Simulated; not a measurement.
LaCl: equation of state with PBE

LaCl:

```
La Cl
1.0
     2.05130    1.18432    9.19867
    -2.05130    1.18432    9.19867
     0.00000   -2.36864    9.19867
La Cl
2 2
Direct
  0.77899 0.77899 0.77899
  0.22101 0.22101 0.22101
  0.61570 0.61570 0.61570
  0.38430 0.38430 0.38430
```

```json
{"Program": "unnamed code", "Task": "equation of state", "Functional": "PBE", "Potentials or basis": "built-in PAW", "Cutoff": "420 eV", "Density cutoff": "1680 eV", "k mesh": "8 × 8 × 8", "Occupations": "fermi-dirac, width 0.05 eV", "Spin": "no spin polarisation"}
```

| Item | Value |
| --- | --- |
| Equilibrium volume | 33.98 Å³/atom |
| Bulk modulus at fixed shape and positions | 33 GPa |
| Pressure derivative of the bulk modulus | 3.7 |

Energy against volume, from the lowest point:
```
volume (Å³/atom)  energy (meV/atom)
          31.510              20.45
          32.180              10.44
          32.850               3.89
          33.521               0.50
          34.191               0.00
          34.862               2.13
          35.532               6.65
```

All runs of the series together: 74 s on 2 threads of Intel(R) Xeon(R) Processor @ 2.70GHz, on a shared host.

Caveat: the cell was scaled at fixed shape and fractional positions, which overstates the stiffness of a crystal with free parameters, most of all of layers and chains. Spin-orbit coupling is left out, which matters for the levels of La.
